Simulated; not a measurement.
**BN: a closer look at a trial structure**

The task, for BN: repeat the electronic structure at other levels of theory.

Computed with an electronic-structure code (DFT PBE, scalar-relativistic, plane waves, PAW, unless a step names another level, unless a step's input says otherwise).

1 further run of the same task is left out (set aside as unsound or not needed).

**Experimental background.**

Q: What are the lattice constants?
A: High-resolution electron microscopy of a relaxed epitaxial film on c-plane sapphire gives approximately a = 2.58 Å and c = 4.29 Å [2]. The c value is unusually long, as bulk samples usually give about 4.2 Å. Zero-point motion lengthens both constants by roughly 0.01 Å over a static calculation, but it is present in film and bulk alike and so doesn't explain the excess.

Q: How stiff is it?
A: A Young's modulus of about 860 GPa is quoted from earlier work on a millimetre-size bulk crystal of 98% purity [2]. Nanoindentation of the sapphire-supported film along [0001], to a depth of only 15 nm, gives 339 GPa [2]. The film value lies even below the modulus of sapphire, roughly 400 GPa, so the substrate alone can't explain it; defects in the film may contribute. The bulk value is the better one for comparison with a perfect crystal.

Q: When does hexagonal BN transform?
A: On compression at room temperature, a Raman frequency drops abruptly near 13 GPa, with small hysteresis [1]. The authors believe that the new phase is wurtzite, citing earlier x-ray work and calculations [1]. This onset need not match a computed enthalpy crossing.

Q: How does the Raman mode then shift?
A: It rises by about 3.8 cm⁻¹/GPa above the transition [1].

Sources

[1] "Comparative High Pressure Raman Study of Boron Nitride Nanotubes and Hexagonal Boron Nitride" (2006, arXiv:cond-mat/0603223)
[2] "Chemically stabilized epitaxial wurtzite-BN thin film" (2018, arXiv:1801.09329)

The runs below aren't set against these values.

### 1 The structure to begin with

The structure is hexagonal, space group P6_3mc (No. 186). The conventional cell has a = 2.555 Å, b = 2.555 Å, c = 4.225 Å, α = 90.00°, β = 90.00°, γ = 120.00°. B (site symmetry 3m) is surrounded by 4 N at 1.57 to 1.58 Å. N (site symmetry 3m) is surrounded by 4 B at 1.57 to 1.58 Å.

As a file:

```xyz
4
Lattice="2.5545 0.0000 0.0000 -1.2773 2.2123 0.0000 0.0000 0.0000 4.2245" Properties=species:S:1:pos:R:3 pbc="T T T"
B     0.0000    1.4749    1.3210
B     1.2773    0.7374    3.4332
N     1.2773    0.7374    0.7913
N     0.0000    1.4749    2.9035
```

The cell was relaxed beforehand at this level, from a generated guess; it is a trial structure. At a tolerance of 0.02 Å it has space group P6_3mc (No. 186); it has 5.97 Å³/atom, an uncorrected energy of -1.16 eV/atom over the elements and, on its mesh, gap 5.23 eV.

### 2 Level of theory: r2SCAN

input.yaml

```yaml
crystal:
  lattice:
    - [2.5545348137, 0.0, 0.0]
    - [-1.2772674068, 2.2122920435, 0.0]
    - [0.0, 0.0, 4.2245049667]
  atoms:
    - { symbol: B, position: [0.3333333333, 0.6666666667, 0.3126939999] }
    - { symbol: B, position: [0.6666666667, 0.3333333333, 0.8126939999] }
    - { symbol: "N", position: [0.6666666667, 0.3333333333, 0.1873060001] }
    - { symbol: "N", position: [0.3333333333, 0.6666666667, 0.6873060001] }
basis:
  ecutwfc: 500
kpoints:
  mp_grid: { grid: [12, 12, 6] }
  band_path:
    path:
      - [[0.0, 0.0, 0.0], [0.5, 0.0, 0.0], [0.33333333, 0.33333333, 0.0], [0.0, 0.0, 0.0], [0.0, 0.0, 0.5], [0.5, 0.0, 0.5], [0.33333333, 0.33333333, 0.5], [0.0, 0.0, 0.5]]
      - [[0.5, 0.0, 0.5], [0.5, 0.0, 0.0]]
      - [[0.33333333, 0.33333333, 0.5], [0.33333333, 0.33333333, 0.0]]
    npoints: 14
hamiltonian:
  xc: r2scan
scf:
  occupations: { method: gaussian, width: 0.02 }
  n_extra_bands: 10
output:
  forces: true
  stress: true
  eigenvalues: true
  populations: true
  dos: { projected: true, de: 0.02, nscf_kmesh: { grid: [18, 18, 9] } }
  bader: true
  write_density: true
  write_potential: true
  elf: true
  volumetric_format: npy
```

Started as:

```sh
dft run input.yaml --threads 1 --pin off --max-ram 2560MiB --backend cpu --events-out ev --progress --plain --runs-dir out
```

The log of the run:

```text
Warning: RAYON_NUM_THREADS=1 ignored (pool sized by the plan → 1); use --threads N
scf.n_extra_bands = 10 over 8 filled bands (N_el = 16.0): the run solves 18 bands
Engine: dft, aarch64-unknown-linux-gnu
Pseudopotentials: kind: paw
Pseudopotential: B, paw, valence charge 3, recommended cutoff 500 eV (meta_gga), B.paw
Pseudopotential: N, paw, valence charge 5, recommended cutoff 500 eV (meta_gga), N.paw
Functional definition: r2SCAN
  parameter k0 = 0.174
  parameter k1 = 0.065
  parameter a1 = 4.9479
  exchange = r2scan_x(k0 = k0, k1 = k1, a1 = a1)
  correlation = r2scan_c
Crystal: 4 atoms, lattice volume = 23.874 Å³
Basis set: ecut = 500 eV, 591 PW (Γ), exchange–correlation on 80×80×128 points (64 copies of the dense FFT grid, shifted against one another)
Bands: 18, of which v1, the nominal top of the filled ones, is band 8 counted from 1 (7 counted from 0)
Symmetry: 12 space group operations
Space group: P63mc (ITA 186), of the structure as read, at distance tolerance 2.9e-5 Å
k-points: 76 of 864 (time reversal used)
Non-local potential: B, projectors of the file, l = 0: 2, l = 1: 2, l = 2: 1
Non-local potential: N, projectors of the file, l = 0: 2, l = 1: 2, l = 2: 1
PAW form: soft (Blöchl's): semilocal exchange-correlation on the pseudo side does not see the compensation charge
PAW frozen core: B, regenerated for the run's functional (the file was generated under x = pbe(κ = 0.804, μ = 0.2195149727645171), c = pbe(β = 0.06672455060314922))
PAW frozen core: N, regenerated for the run's functional (the file was generated under x = pbe(κ = 0.804, μ = 0.2195149727645171), c = pbe(β = 0.06672455060314922))
PAW one-centre angular grid: B, 302 points (default); XC on 160 Gauss nodes
PAW one-centre angular grid: N, 302 points (default); XC on 160 Gauss nodes
Initial density: superposition of atomic densities (neutral atoms: chi_scale 0, normalization atom), corrected by the library's trained network
Initial wavefunctions: pseudopotential atomic-orbital guess
Functional: x = r2scan, c = r2scan; τ floored in thin density (d = 2e-4 eV/Å³)
SCF iter   1: F=—  HF=-1087.746694 eV  |F-HF|=—  |Δ(HF+E_count)|=         —  Δρ=1.02e-2  dr2=1.66e-2  dr2_τ=6.27e-1  ethr=1.77e-3  ⟨swp⟩=5.4  Hψ=7009  notcnv=0  defer=21
preconditioner: auto → none  [insulator: Δε(μ)=5.754 eV  Ē_g=22.884 eV  σ=0.020 eV  W_gap=1.00  n_scr=2 (ndim 8)  ℏωp=30.4 eV  f_vac=0.000  D(μ)=0.00/eV (n_scr^D=0)  ε∞_Penn≈2.8]
SCF iter   2: F=—  HF=-1087.931432 eV  |F-HF|=—  |Δ(HF+E_count)|=   1.85e-1  Δρ=6.35e-3  dr2=3.78e-3  dr2_τ=2.61e-4  ethr=1.04e-4  ⟨swp⟩=2.9  Hψ=3518  notcnv=0  defer=165
SCF iter   3: F=—  HF=-1087.931858 eV  |F-HF|=—  |Δ(HF+E_count)|=   4.26e-4  Δρ=5.35e-4  dr2=2.88e-5  dr2_τ=4.25e-5  ethr=2.36e-5  ⟨swp⟩=3.0  Hψ=2374  notcnv=0  defer=165
SCF iter   4: F=—  HF=-1087.931873 eV  |F-HF|=—  |Δ(HF+E_count)|=   1.56e-5  Δρ=1.08e-4  dr2=1.24e-6  dr2_τ=1.69e-7  ethr=1.80e-7  ⟨swp⟩=2.3  Hψ=1797  notcnv=0  defer=165
SCF iter   5: F=—  HF=-1087.931874 eV  |F-HF|=—  |Δ(HF+E_count)|=   2.96e-7  Δρ=4.97e-5  dr2=5.00e-7  dr2_τ=3.00e-8  ethr=7.76e-9  ⟨swp⟩=2.0  Hψ=1725  notcnv=0  defer=165
SCF iter   6: F=-1087.931874 eV  HF=-1087.931874 eV  |F-HF|=2.82e-9  |Δ(HF+E_count)|=   4.26e-8  Δρ=7.77e-6  dr2=8.81e-9  dr2_τ=3.65e-10  ethr=6.25e-10  ⟨swp⟩=9.9  Hψ=7798  notcnv=0
SCF 1 converged in 6 iterations: F = -1087.931874 eV  dr2 = 8.81e-9
NSCF: frozen V_eff on 129 k-points
NSCF: frozen V_eff on 185 k-points
SCF converged after 6 iterations
Free energy (F): -1087.931874 eV
Harris-Foulkes:  -1087.931874 eV  (|F-HF|=2.82e-9)
Internal energy: -1087.931874 eV  (E = F + TS)
E sigma→0 (E₀):  -1087.931874 eV
Fermi energy:    13.883423 eV
--- Per-component energies (eV) ---
  E_band       = 42.086091
  E_kinetic    = 370.720214
  E_local      = -354.348899  (includes V_loc(G=0)·N_el)
  E_nonlocal   = 111.555441
  E_hartree    = 100.711214
  E_xc         = -184.340513
  E_vxc        = -255.128497  (∫ρ·V_xc dr)
  E_paw        = -418.787367  (= ΣΔE_a)
  E_vpaw       = -46.114876  (= ΣTr[D̂ρ^β])
  E_aug_tail   = 0.000046  (compensation charges beyond the density's cutoff)
  E_vtau       = 13.981687  (kinetic-family band-sum trace: ∫τ·v_τ [+ j·A + Jᵃ·Aᵃ] dr)
  E_ewald      = -713.345995
  E_core_change = -0.096013  (= ΣΔE_core)
  E_smearing   = -0.000000  (= −TS)
  E_closure    = -0.000000  (closes the sum)
  Σ components = -1087.931874   (vs F -1087.931874, Δ=0.00e0)
--- Forces (eV/Å), atoms counted from 1 ---
  atom   1  B      0.00000000    -0.00000000    -0.00810254
  atom   2  B      0.00000000     0.00000000    -0.00810254
  atom   3  N      0.00000000    -0.00000000     0.00810076
  atom   4  N     -0.00000000     0.00000000     0.00810076
  max |Σ_I F_I| component: 3.56e-6 eV/Å
--- Stress (GPa, compression-positive) ---
       -4.736233       0.000000       0.000000
       -0.000000      -4.736233       0.000000
        0.000000       0.000000      -4.620713
  P = ⅓ Tr σ = -4.6977 GPa (-46.977 kbar)
--- Band table (eV; the first three rows and the last of 76) ---
  k-point 0: bands = ["-10.3455", "-6.1649", "-0.2051", "8.8178", "8.8178", "10.7343", "10.9987", "10.9987", "20.0600", "20.0600", "20.2632", "21.0432", "22.3262", "23.7067", "23.7067", "28.2851", "33.3806", "33.3806"]
  k-point 1: bands = ["-10.1748", "-6.7138", "0.6498", "8.9390", "8.9390", "9.8027", "10.8187", "10.8187", "20.2626", "20.2626", "20.6777", "21.0529", "22.5352", "23.3814", "23.3814", "27.8058", "33.9333", "33.9333"]
  k-point 2: bands = ["-9.6694", "-7.8022", "2.6334", "7.6411", "9.2842", "9.2842", "10.3594", "10.3594", "20.8282", "20.8282", "21.0834", "21.0856", "22.5872", "22.5872", "23.5034", "26.5911", "34.9072", "35.5138"]
  k-point 75: bands = ["-4.8569", "-4.8569", "1.8488", "1.8488", "3.1238", "3.1238", "7.8869", "7.8869", "20.9459", "20.9459", "21.9158", "21.9158", "26.3330", "26.3330", "28.6770", "28.6770", "30.9415", "30.9415"]
--- Löwdin populations: 4 sites ---
  site symbol       q [e]
     0      B      2.6344
     1      B      2.6344
     2      N      5.3342
     3      N      5.3342
  spilling = 0.003927 (of n_electrons = 16.000000)
--- Bader charges: 4 sites ---
  site symbol  charge [e]  shift [e]
     0      B      2.2517     0.0001
     1      B      2.2517     0.0001
     2      N     -2.2517     0.0001
     3      N     -2.2517     0.0001
  estimated error of the sums over rays = 4.3e-4 e
```

Run time: 46 s. Hardware: 1 thread of Arm Neoverse V2, shared host; peak memory 0.38 GiB.

Site by site:

| atom | Löwdin electrons | Bader charge (e) | Bader volume (Å³) |
| --- | --- | --- | --- |
| B1 | 2.63 | +2.25 | 1.5 |
| B2 | 2.63 | +2.25 | 1.5 |
| N3 | 5.33 | -2.25 | 10.4 |
| N4 | 5.33 | -2.25 | 10.4 |

bands.tsv at the labelled points (eV, zero at the valence-band top; the bands nearest the gap):

| point | band 5 | band 6 | band 7 | band 8 | band 9 | band 10 | band 11 |
| --- | --- | --- | --- | --- | --- | --- | --- |
| Γ | -2.18 | -0.26 | 0.00 | 0.00 | 9.06 | 9.06 | 9.27 |
| M | -7.13 | -5.12 | -4.46 | -2.17 | 7.26 | 8.59 | 11.35 |
| K | -7.49 | -5.56 | -5.56 | -5.56 | 5.77 | 14.31 | 14.31 |
| Γ | -2.18 | -0.26 | 0.00 | 0.00 | 9.06 | 9.06 | 9.27 |
| A | -1.20 | -1.20 | -1.20 | -1.20 | 10.13 | 10.13 | 10.66 |
| L | -3.87 | -3.87 | -3.68 | -3.68 | 7.17 | 7.17 | 10.65 |
| H | -7.88 | -7.88 | -3.11 | -3.11 | 9.95 | 9.95 | 10.92 |
| A | -1.20 | -1.20 | -1.20 | -1.20 | 10.13 | 10.13 | 10.66 |
| L | -3.87 | -3.87 | -3.68 | -3.68 | 7.17 | 7.17 | 10.65 |
| M | -7.13 | -5.12 | -4.46 | -2.17 | 7.26 | 8.59 | 11.35 |
| H | -7.88 | -7.88 | -3.11 | -3.11 | 9.95 | 9.95 | 10.92 |
| K | -7.49 | -5.56 | -5.56 | -5.56 | 5.77 | 14.31 | 14.31 |

Highest filled and lowest empty level along the path:

```
distance (1/Å)  highest filled (eV)  lowest empty (eV)
          0.00                 0.00               9.06
          0.41                -0.45               8.48
          0.81                -1.41               7.73
          1.22                -2.08               7.31
          1.54                -2.32               7.53
          1.77                -3.37               7.29
          2.01                -4.68               6.19
          2.24                -5.56               5.77
          2.71                -3.55               7.19
          3.18                -1.55               9.24
          3.65                -0.18               8.85
          3.99                -0.03               9.10
          4.20                -0.29               9.39
          4.41                -0.72               9.93
          4.62                -1.20              10.13
          5.03                -1.85               9.61
          5.43                -3.01               8.19
          5.84                -3.77               7.29
          6.16                -3.53               7.33
          6.39                -3.31               8.32
          6.63                -3.17               9.35
          6.86                -3.11               9.95
          7.33                -3.43               9.31
          7.80                -3.15               9.63
          8.27                -1.45              10.34
          8.56                -3.51               7.08
          8.77                -3.04               7.09
          8.98                -2.48               7.36
          9.19                -2.18               7.27
          9.35                -3.21               9.83
          9.57                -3.92               7.81
          9.78                -4.94               6.33
          9.99                -5.56               5.77
```

Counts of states by energy window (eV from the valence-band top), total and by projection:

```
from  to  total  B 2s  B 2p  N 2s  N 2p
  -7  -6   1.10  0.09  0.26  0.05  0.70
  -6  -5   1.28  0.08  0.33  0.04  0.83
  -5  -4   1.54  0.06  0.41  0.03  1.04
  -4  -3   2.04  0.05  0.52  0.03  1.44
  -3  -2   1.52  0.02  0.35  0.01  1.13
  -2  -1   0.72  0.01  0.13  0.00  0.57
  -1   0   0.26  0.00  0.03  0.00  0.22
   0   1   0.00  0.00  0.00  0.00  0.00
   1   2   0.00  0.00  0.00  0.00  0.00
   2   3   0.00  0.00  0.00  0.00  0.00
   3   4   0.00  0.00  0.00  0.00  0.00
   4   5   0.00  0.00  0.00  0.00  0.00
   5   6   0.00  0.00  0.00  0.00  0.00
   6   7   0.08  0.00  0.05  0.00  0.02
   7   8   0.93  0.08  0.46  0.16  0.11
   8   9   1.28  0.10  0.69  0.21  0.15
   9  10   1.26  0.07  0.74  0.15  0.17
```

Below -7 eV lie 8 or so more states.

Density in a lattice plane of the grid's cell (edges 2.55 and 4.22 Å, at 0.333 of the third edge), which holds B and N.

Ten even steps from '0' (0.13 e/Å³) to '9' (3.59 e/Å³):
```
00000001222110
00000011111110
10000111100111
11111111100111
22222221111111
22222211111111
11221111000011
11111100000000
00000000000000
00000000000000
00000000000000
00000000010000
10000112222211
11001124565532
21011246898753
21001247999963
10001246999853
10000125788642
00000013455421
00000011233210
```
Columns run along the first of these edges and rows up along the second, over one cell in 14 and 20 even steps from the bottom left corner. Atoms in the plane (fractional): B at (0.67, 0.81), N at (0.67, 0.19).

ELF in the same plane.

Values, 12 rows by 8 columns:
```
0.23 0.17 0.19 0.28 0.41 0.51 0.48 0.36
0.60 0.56 0.57 0.57 0.26 0.02 0.04 0.38
0.77 0.72 0.73 0.76 0.47 0.07 0.14 0.62
0.70 0.68 0.68 0.67 0.49 0.23 0.29 0.57
0.48 0.57 0.55 0.41 0.23 0.12 0.14 0.28
0.22 0.40 0.37 0.18 0.07 0.04 0.04 0.08
0.23 0.23 0.23 0.25 0.30 0.34 0.33 0.28
0.60 0.30 0.37 0.67 0.74 0.69 0.71 0.74
0.77 0.40 0.51 0.83 0.75 0.39 0.51 0.82
0.70 0.31 0.41 0.76 0.63 0.16 0.31 0.74
0.48 0.14 0.21 0.60 0.77 0.75 0.76 0.74
0.22 0.05 0.08 0.38 0.77 0.91 0.89 0.66
```
Columns run along the first of these edges and rows up along the second, over one cell in 8 and 12 even steps from the bottom left corner. Atoms in the plane (fractional): B at (0.67, 0.81), N at (0.67, 0.19).

Both are smooth fields of the valence electrons: close to the nuclei they are not physical.

The highest ELF values outside the cores: 0.92 on the N–B line, 0.8 Å from N.

### 3 Changed: mp_grid.grid [4, 4, 2], pseudopotentials.kind nc, preconditioner kerker_dos

input.yaml

```yaml
crystal:
  lattice:
    - [2.5545348137, 0.0, 0.0]
    - [-1.2772674068, 2.2122920435, 0.0]
    - [0.0, 0.0, 4.2245049667]
  atoms:
    - { symbol: B, position: [0.3333333333, 0.6666666667, 0.3126939999] }
    - { symbol: B, position: [0.6666666667, 0.3333333333, 0.8126939999] }
    - { symbol: "N", position: [0.6666666667, 0.3333333333, 0.1873060001] }
    - { symbol: "N", position: [0.3333333333, 0.6666666667, 0.6873060001] }
basis:
  ecutwfc: 500
kpoints:
  mp_grid: { grid: [4, 4, 2] }
hamiltonian:
  xc: r2scan
  pseudopotentials: { kind: nc }
scf:
  occupations: { method: gaussian, width: 0.02 }
  mixing: { preconditioner: kerker_dos }
output:
  forces: true
  eigenvalues: true
  stress: true
```

Started as:

```sh
dft run input.yaml --threads 1 --pin off --max-ram 2560MiB --backend cpu --events-out ev --progress --plain --runs-dir out
```

The log of the run, shortened:

```text
Warning: basis.ecutwfc = 500 eV is below the records' recommended 1252 eV, and the density's cutoff is lower with it unless basis.ecutrho_ratio is high enough to keep the records' density cutoff: compare with a run at a higher cutoff
Warning: RAYON_NUM_THREADS=1 ignored (pool sized by the plan → 1); use --threads N
[...]
Pseudopotentials: kind: nc
Pseudopotential: B, nc, valence charge 3, recommended cutoff 1160 eV (normal), B.nc.paw
Pseudopotential: N, nc, valence charge 5, recommended cutoff 1252 eV (normal), N.nc.paw
[... 1 set-up line as earlier in the session ...]
[...]
Crystal: 4 atoms, lattice volume = 23.874 Å³
Basis set: ecut = 500 eV, 591 PW (Γ), exchange–correlation on 80×80×128 points (64 copies of the dense FFT grid, shifted against one another)
Bands: 12, of which v1, the nominal top of the filled ones, is band 8 counted from 1 (7 counted from 0)
[... 2 set-up lines as earlier in the session ...]
k-points: 8 of 32
[...]
SCF iter   1: F=—  HF=-756.455042 eV  |F-HF|=—  |Δ(HF+E_count)|=         —  Δρ=1.32e-1  dr2=2.53e0  dr2_τ=1.35e0  ethr=3.10e-3  ⟨swp⟩=6.4  Hψ=649  notcnv=0
[...]
SCF iter   7: F=-756.475006 eV  HF=-756.475006 eV  |F-HF|=6.82e-13  |Δ(HF+E_count)|=   3.84e-8  Δρ=1.32e-6  dr2=1.97e-10  dr2_τ=5.17e-11  ethr=1.15e-10  ⟨swp⟩=2.0  Hψ=344  notcnv=0
[...]
SCF converged after 7 iterations
Free energy (F): -756.475006 eV
[...]
E sigma→0 (E₀):  -756.475006 eV
Fermi energy:    14.818366 eV
[...]
--- Forces (eV/Å), atoms counted from 1 ---
  atom   1  B      0.00000000    -0.00000000     0.01799694
  atom   2  B     -0.00000000     0.00000000     0.01799694
  atom   3  N     -0.00000000    -0.00000000    -0.01684831
  atom   4  N      0.00000000     0.00000000    -0.01684831
[...]
--- Stress (GPa, compression-positive) ---
       15.218409      -0.000000       0.000000
        0.000000      15.218409       0.000000
       -0.000000       0.000000       9.454106
  P = ⅓ Tr σ = 13.2970 GPa (132.970 kbar)
--- Band table (eV; the first three rows and the last of 8) ---
  k-point 0: bands = ["-10.5576", "-6.4401", "0.0045", "9.1603", "9.1603", "11.2390", "11.5530", "11.5530", "20.3302", "20.3302", "20.4788", "20.9796"]
[...]
```

Wall time 0.9 s (1 thread of Arm Neoverse V2, shared host); peak memory 0.26 GiB.

| run | ending | energy change | pressure (GPa) | gap (eV) | force (eV/Å) | cycles | time |
| --- | --- | --- | --- | --- | --- | --- | --- |
| step 2 | converged | - | -4.7 | 5.77 | 0.01 | 6 | 46 s |
| variant | converged | not comparable | 13.3 | 6.53 | 0.02 | 7 | 0.9 s |

Total energies don't compare across a change of potentials; the pressure goes from -4.7 to 13.3 GPa and the gap on the mesh goes from 5.77 to 6.53 eV. The k-point mesh changed too. The cutoff is far under what these potentials recommend, so these values carry a basis error that can be large.

### 4 Seeking the band edges over the whole zone (r2SCAN)

input.yaml

```yaml
crystal:
  lattice:
    - [2.5545348137, 0.0, 0.0]
    - [-1.2772674068, 2.2122920435, 0.0]
    - [0.0, 0.0, 4.2245049667]
  atoms:
    - { symbol: B, position: [0.3333333333, 0.6666666667, 0.3126939999] }
    - { symbol: B, position: [0.6666666667, 0.3333333333, 0.8126939999] }
    - { symbol: "N", position: [0.6666666667, 0.3333333333, 0.1873060001] }
    - { symbol: "N", position: [0.3333333333, 0.6666666667, 0.6873060001] }
basis:
  ecutwfc: 500
kpoints:
  mp_grid: { grid: [12, 12, 6] }
  band_path: { path: [VBM, CBM], npoints: 2 }
hamiltonian:
  xc: r2scan
scf:
  occupations: { method: gaussian, width: 0.02 }
output:
  forces: false
  stress: false
  eigenvalues: true
checkpoint:
  read: start.run
  write: ck
  compress: false
  write_wavefunctions: false
  write_every: 100000
```

Started as:

```sh
dft run input.yaml --threads 1 --pin off --max-ram 2560MiB --backend cpu --events-out ev --progress --plain --runs-dir out
```

The log of the run, shortened:

```text
[...]
SCF converged after 2 iterations
Free energy (F): -1087.931874 eV
[...]
E sigma→0 (E₀):  -1087.931874 eV
Fermi energy:    13.883458 eV
[...]
--- Band table (eV; the first three rows and the last of 76) ---
  k-point 0: bands = ["-10.3455", "-6.1648", "-0.2051", "8.8178", "8.8178", "10.7343", "10.9988", "10.9988", "20.0600", "20.0600", "20.2632", "21.0432"]
[...]
```

Wall time 6.3 s (1 thread of Arm Neoverse V2, shared host); peak memory 0.33 GiB.

start.run is the saved state of the run that this one goes on from.

[end of part 1 of 2]
